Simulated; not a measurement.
# Mg3BiSb: band gap under strain

Aim: follow the gap of Mg3BiSb, database structure through these states: no strain; +0.7 % biaxial strain in x and y, z held; -4.0 % shear in the xy plane. The table at the end shows which levels were run.

The runs shown are made with an electronic-structure code. PAW datasets, plane waves. (Simulation; spin polarisation is off.)

## Step 1: The system as given

The unstrained cell was relaxed with r2SCAN; in each strained cell the atoms were relaxed again with r2SCAN. Names of k-points are those of the unstrained zone, where strain can split equivalent points. First state: no strain.

The symmetry is P3m1 (No. 156, trigonal); a = 4.616 Å, c = 7.322 Å in the conventional setting, 27.02 Å³ an atom. Around Mg lie 3 Sb at 3.13 Å and 3 Bi at 3.15 Å; around Mg lie 3 Sb at 2.85 Å and 1 Bi at 3.01 Å; around Mg lie 3 Bi at 2.88 Å and 1 Sb at 2.92 Å and 3 Mg at 3.29 Å; around Sb lie 7 Mg at 2.85–3.13 Å; around Bi lie 7 Mg at 2.88–3.15 Å.

Structure file:

```
Mg Sb Bi
1.0
     4.61611    0.00000    0.00000
    -2.30806    3.99767    0.00000
     0.00000    0.00000    7.32205
Mg Sb Bi
3 1 1
Cartesian
  0.0000 0.0000 0.0365
  0.0000 2.6651 2.6679
  2.3081 1.3326 4.5916
  2.3081 1.3326 1.6699
  0.0000 2.6651 5.6782
```

## Step 2: No strain: PBE

input.yaml reads:

```yaml
crystal:
  lattice:
    - [4.6161112644, 0.0, 0.0]
    - [-2.3080556322, 3.9976696216, 0.0]
    - [0.0, 0.0, 7.3220464635]
  atoms:
    - { symbol: Mg, position: [0.0, 0.0, 0.0049908389] }
    - { symbol: Mg, position: [0.3333333333, 0.6666666667, 0.3643664169] }
    - { symbol: Mg, position: [0.6666666667, 0.3333333333, 0.627093886] }
    - { symbol: Sb, position: [0.6666666667, 0.3333333333, 0.2280596356] }
    - { symbol: Bi, position: [0.3333333333, 0.6666666667, 0.7754892228] }
kpoints:
  mp_grid: { grid: [6, 6, 4] }
  band_path:
    path:
      - [0.0, 0.0, 0.0]
      - [0.5, 0.0, 0.0]
      - [0.3333333333, 0.3333333333, 0.0]
      - [0.0, 0.0, 0.5]
      - [0.5, 0.0, 0.5]
      - [0.3333333333, 0.3333333333, 0.5]
      - [-0.03125, 0.010417, 0.0]
      - [0.0, 0.416667, -0.341146]
    npoints: 1
hamiltonian:
  xc: pbe
scf:
  occupations: { method: fermi_dirac, width: 0.02 }
  n_extra_bands: 5
output:
  forces: true
  stress: true
  eigenvalues: true
  write_density: true
  write_potential: true
  elf: true
  volumetric_format: npy
```

Command:

```
$ dft run input.yaml --threads 4 --pin off --max-ram 4608MiB --backend cpu --events-out ev --progress --plain --runs-dir out
```

What it wrote:

```text
Warning: RAYON_NUM_THREADS=4 ignored (pool sized by the plan → 4); use --threads N
scf.n_extra_bands = 5 over 30 filled bands (N_el = 60.0): the run solves 35 bands
Engine: dft, aarch64-unknown-linux-gnu
Pseudopotentials: kind: paw
Pseudopotential: Mg, paw, valence charge 10, recommended cutoff 420 eV (normal), Mg.paw
Pseudopotential: Sb, paw, valence charge 15, recommended cutoff 420 eV (normal), Sb.paw
Pseudopotential: Bi, paw, valence charge 15, recommended cutoff 420 eV (normal), Bi.paw
Functional definition: PBE
  parameter kappa = 0.804
  parameter beta = 0.06672455060314922
  exchange = pbe_x(kappa = kappa, mu = beta*pi^2/3)
  correlation = pbe_c(beta = beta)
Crystal: 5 atoms, lattice volume = 135.119 Å³
Basis set: ecut = 420 eV, 2671 PW (Γ), exchange–correlation on 64×64×100 points (8 copies of the dense FFT grid, shifted against one another)
Bands: 35, of which v1, the nominal top of the filled ones, is band 30 counted from 1 (29 counted from 0)
Symmetry: 6 space group operations
Space group: P3m1 (ITA 156), of the structure as read, at distance tolerance 5.1e-5 Å
k-points: 24 of 144 (time reversal used)
Non-local potential: Mg, projectors of the file, l = 0: 3, l = 1: 2, l = 2: 1
Non-local potential: Sb, projectors of the file, l = 0: 2, l = 1: 2, l = 2: 2, l = 3: 2
Non-local potential: Bi, projectors of the file, l = 0: 2, l = 1: 2, l = 2: 2, l = 3: 2
PAW form: soft (Blöchl's): semilocal exchange-correlation on the pseudo side does not see the compensation charge
PAW one-centre angular grid: Mg, 110 points (default); XC on 64 Gauss nodes
PAW one-centre angular grid: Sb, 590 points (default); XC on 64 Gauss nodes
PAW one-centre angular grid: Bi, 590 points (default); XC on 64 Gauss nodes
Initial density: superposition of atomic densities (neutral atoms: chi_scale 0, normalization atom), corrected by the library's trained network
Initial wavefunctions: pseudopotential atomic-orbital guess
Functional: x = pbe(κ = 0.804, μ = 0.2195149727645171), c = pbe(β = 0.06672455060314922)
SCF iter   1: F=—  HF=-24653.909703 eV  |F-HF|=—  |Δ(HF+E_count)|=         —  Δρ=1.59e-3  dr2=6.11e-3  ethr=1.77e-3  ⟨swp⟩=7.9  Hψ=3837  notcnv=0
preconditioner: auto → Resta (q_TF=auto, 2.383 Å⁻¹)  ε∞=4.4  [insulator: Δε(μ)=0.190 eV  Ē_g=6.942 eV  σ=0.020 eV  W_gap=0.97  n_scr=34 (ndim 8)  ℏωp=12.8 eV  f_vac=0.023  D(μ)=0.04/eV (n_scr^D=0)  ε∞_Penn≈4.4]
SCF iter   2: F=—  HF=-24653.908606 eV  |F-HF|=—  |Δ(HF+E_count)|=   1.10e-3  Δρ=1.03e-3  dr2=2.73e-3  ethr=1.02e-5  ⟨swp⟩=2.1  Hψ=1430  notcnv=0  defer=12
SCF iter   3: F=—  HF=-24653.908468 eV  |F-HF|=—  |Δ(HF+E_count)|=   1.38e-4  Δρ=2.75e-4  dr2=2.12e-4  ethr=4.54e-6  ⟨swp⟩=2.0  Hψ=1118  notcnv=0  defer=12
SCF iter   4: F=—  HF=-24653.908415 eV  |F-HF|=—  |Δ(HF+E_count)|=   5.34e-5  Δρ=1.31e-4  dr2=4.33e-5  ethr=3.54e-7  ⟨swp⟩=2.2  Hψ=1258  notcnv=0  defer=12
SCF iter   5: F=—  HF=-24653.908393 eV  |F-HF|=—  |Δ(HF+E_count)|=   2.21e-5  Δρ=4.49e-5  dr2=5.77e-6  ethr=7.22e-8  ⟨swp⟩=2.0  Hψ=1258  notcnv=0  defer=12
SCF iter   6: F=—  HF=-24653.908392 eV  |F-HF|=—  |Δ(HF+E_count)|=   1.20e-6  Δρ=1.19e-5  dr2=4.23e-7  ethr=9.61e-9  ⟨swp⟩=2.0  Hψ=1255  notcnv=0  defer=12
SCF iter   7: F=-24653.908392 eV  HF=-24653.908392 eV  |F-HF|=1.49e-8  |Δ(HF+E_count)|=   1.36e-7  Δρ=4.45e-6  dr2=5.54e-8  ethr=1.67e-10  ⟨swp⟩=13.5  Hψ=6715  notcnv=0
SCF 1 converged in 7 iterations: F = -24653.908392 eV  dr2 = 5.54e-8
NSCF: frozen V_eff on 8 k-points
SCF converged after 7 iterations
Free energy (F): -24653.908392 eV
Harris-Foulkes:  -24653.908392 eV  (|F-HF|=1.49e-8)
Internal energy: -24653.908338 eV  (E = F + TS)
E sigma→0 (E₀):  -24653.908365 eV
Entropy (-TS):   -0.000054 eV (-0.011 meV/atom)
Fermi energy:    7.639518 eV
--- Per-component energies (eV) ---
  E_band       = -1361.123207
  E_kinetic    = 738.997701
  E_local      = -8228.454814  (includes V_loc(G=0)·N_el)
  E_nonlocal   = 1207.175655
  E_hartree    = 3071.859753
  E_xc         = -375.934503
  E_vxc        = -352.179239  (∫ρ·V_xc dr)
  E_paw        = -16119.106597  (= ΣΔE_a)
  E_vpaw       = -870.395740  (= ΣTr[D̂ρ^β])
  E_aug_tail   = -0.000452  (compensation charges beyond the density's cutoff)
  E_ewald      = -4948.445080
  E_smearing   = -0.000054  (= −TS)
  E_closure    = 0.000000  (closes the sum)
  Σ components = -24653.908392   (vs F -24653.908392, Δ=0.00e0)
--- Forces (eV/Å), atoms counted from 1 ---
  atom   1  Mg     0.00000000     0.00000000     0.01778762
  atom   2  Mg     0.00000000    -0.00000000     0.01109427
  atom   3  Mg     0.00000000     0.00000000    -0.05437291
  atom   4  Sb     0.00000000    -0.00000000    -0.15499707
  atom   5  Bi    -0.00000000     0.00000000     0.18049248
  max |Σ_I F_I| component: 4.39e-6 eV/Å
--- Stress (GPa, compression-positive) ---
        1.064779       0.000000       0.000000
        0.000000       1.064779      -0.000000
        0.000000      -0.000000       0.822558
  P = ⅓ Tr σ = 0.9840 GPa (9.840 kbar)
--- Band table (eV; the first three rows and the last of 24) ---
  k-point 0: bands = ["-69.5001", "-68.8639", "-68.7825", "-36.2572", "-36.2512", "-36.2512", "-35.6192", "-35.6177", "-35.6177", "-35.5385", "-35.5385", "-35.5337", "-20.7813", "-20.7813", "-20.7765", "-20.7622", "-20.7622", "-14.5414", "-14.5414", "-14.5289", "-14.5024", "-14.5024", "-3.6072", "-1.9943", "2.6570", "6.4671", "6.4671", "7.2855", "7.2855", "7.5560", "8.0110", "8.6016", "10.6149", "10.6149", "11.4252"]
  k-point 1: bands = ["-69.5001", "-68.8639", "-68.7825", "-36.2572", "-36.2512", "-36.2512", "-35.6192", "-35.6177", "-35.6177", "-35.5385", "-35.5385", "-35.5337", "-20.7813", "-20.7813", "-20.7765", "-20.7622", "-20.7622", "-14.5414", "-14.5414", "-14.5289", "-14.5024", "-14.5024", "-3.5509", "-2.1349", "3.1436", "6.0475", "6.5436", "6.5436", "7.1999", "7.1999", "8.6768", "9.1054", "10.3880", "10.3880", "11.2517"]
  k-point 2: bands = ["-69.5001", "-68.8639", "-68.7825", "-36.2572", "-36.2512", "-36.2512", "-35.6192", "-35.6177", "-35.6177", "-35.5385", "-35.5385", "-35.5337", "-20.7813", "-20.7813", "-20.7765", "-20.7622", "-20.7622", "-14.5414", "-14.5414", "-14.5288", "-14.5024", "-14.5024", "-3.4850", "-2.2784", "4.2259", "4.5658", "6.6514", "6.6514", "7.0812", "7.0812", "9.0261", "9.1502", "10.2622", "10.2622", "11.1682"]
  k-point 23: bands = ["-69.5001", "-68.8639", "-68.7825", "-36.2572", "-36.2513", "-36.2513", "-35.6192", "-35.6179", "-35.6179", "-35.5386", "-35.5386", "-35.5336", "-20.7813", "-20.7810", "-20.7753", "-20.7618", "-20.7618", "-14.5413", "-14.5406", "-14.5232", "-14.5006", "-14.5004", "-2.8182", "-1.3992", "3.2205", "3.3522", "3.5793", "4.2985", "6.5383", "6.6441", "9.0628", "9.3543", "10.0167", "10.0723", "12.3636"]
```

It took 4.7 s on 4 threads of Arm Neoverse V1, shared host; peak memory 0.46 GiB.

PBE: no gap; the band counted as the lowest empty one dips 0.02 eV below the top of the last filled one.

Near the gap, in eV above the top of the last filled band v; c is the band after it:

```
point    v−1      v     c   c+1
    Γ  -0.28  -0.01  0.45  1.04
    M  -2.19  -0.82  0.34  1.76
    K  -2.48  -2.47  0.24  4.14
    A  -0.48  -0.48  1.46  1.59
    L  -1.51  -1.48  0.37  1.18
    H  -1.02  -0.92  1.50  1.79
```

Density in a lattice plane of the grid's cell (edges 4.62 and 7.32 Å, at 0.333 of the third edge), which holds Mg and Sb.

Ten even steps from ' ' (0.03 e/Å³) to '@' (22.46 e/Å³):
```
                                
                                
                                
                                
                                
                    ....        
                  ::%%@@--      
                  ..##%%--      
                    ....        
                                
                                
                                
                                
                    ..::..      
                  ::**##--      
                  ::****--      
                    ....        
                                
                                
                                
```
Columns run along the first of these edges and rows up along the second, over one cell in 16 and 20 even steps from the bottom left corner. Atoms in the plane (fractional): Mg at (0.67, 0.63), Sb at (0.67, 0.23).

ELF in the same plane.

Ten even steps from ' ' (0.00) to '@' (0.68):
```
==++******==--::..............::
**%%@@@@%%##++--..        ..::==
##%%@@@@%%%%**==::........::==**
%%%%%%%%%%%%##**==::......--++##
%%########%%%%**::        ..++%%
%%########%%%%==  ::++++==..::##
##############::..++==--**--  ++
************++....++====**--  --
==============::  ::==++--....--
------------====--::......::====
==--::::::--++##%%@@%%%%@@%%##**
**--....::++##@@@@@@%%%%@@@@@@%%
%%==::::--##@@@@##++====++**@@@@
@@**--::++%%@@##++--....::==**@@
@@**----++%%@@**==..      --++%%
@@**----++%%@@**==..      --++%%
@@++----==%%@@%%++--::..--++##@@
##==::::--**%%@@%%**++++**##@@@@
==::::::::--++##%%%%%%%%%%%%##**
::--------::::----==++++++==--::
```
Columns run along the first of these edges and rows up along the second, over one cell in 16 and 20 even steps from the bottom left corner. Atoms in the plane (fractional): Mg at (0.67, 0.63), Sb at (0.67, 0.23).

Both are smooth fields of the valence electrons: close to the nuclei they are not physical.

Maxima of ELF outside the ion cores: 0.74 on the Mg–Sb line, 1.4 Å from Mg; 0.73 on the Sb–Mg line, 1.5 Å from Sb; 0.69 beside Sb, off the lines to its neighbours, 1.5 Å from Sb.

## Step 3: No strain: r2SCAN

Edit input.yaml of step 2 so:

```diff
@@ -25,3 +25,3 @@
 hamiltonian:
-  xc: pbe
+  xc: r2scan
 scf:
@@ -33,5 +33 @@
   eigenvalues: true
-  write_density: true
-  write_potential: true
-  elf: true
-  volumetric_format: npy
```

Command:

```
$ dft run input.yaml --threads 4 --pin off --max-ram 4608MiB --backend cpu --events-out ev --progress --plain --runs-dir out
```

What it wrote, cut to the lines that bear on the results:

```text
Warning: RAYON_NUM_THREADS=4 ignored (pool sized by the plan → 4); use --threads N
scf.n_extra_bands = 5 over 30 filled bands (N_el = 60.0): the run solves 35 bands
[...]
[... 1 set-up line as earlier in the session ...]
Pseudopotential: Mg, paw, valence charge 10, recommended cutoff 500 eV (meta_gga), Mg.paw
Pseudopotential: Sb, paw, valence charge 15, recommended cutoff 500 eV (meta_gga), Sb.paw
Pseudopotential: Bi, paw, valence charge 15, recommended cutoff 500 eV (meta_gga), Bi.paw
[...]
  atom   2  Mg     0.00000000    -0.00000000    -0.00288851
  atom   3  Mg     0.00000000     0.00000000     0.00161974
  atom   4  Sb     0.00000000     0.00000000     0.00115621
  atom   5  Bi     0.00000000     0.00000000     0.00258920
[...]
--- Stress (GPa, compression-positive) ---
       -0.009587       0.000000       0.000000
        0.000000      -0.009587      -0.000000
        0.000000      -0.000000       0.006082
  P = ⅓ Tr σ = -0.0044 GPa (-0.044 kbar)
--- Band table (eV; the first three rows and the last of 24) ---
[...]
```

Wall time 8 s (4 threads of Arm Neoverse V1, shared host); peak memory 0.7 GiB.

Gap with r2SCAN: 0.42 eV, valence top at Γ, conduction bottom at (0.00, 0.42, -0.34). Least direct gap: 1.04 eV.

Stress along x, y, z: -0.01, -0.01, 0.01 GPa (compression positive).

(Continued in part 2 of 3.)
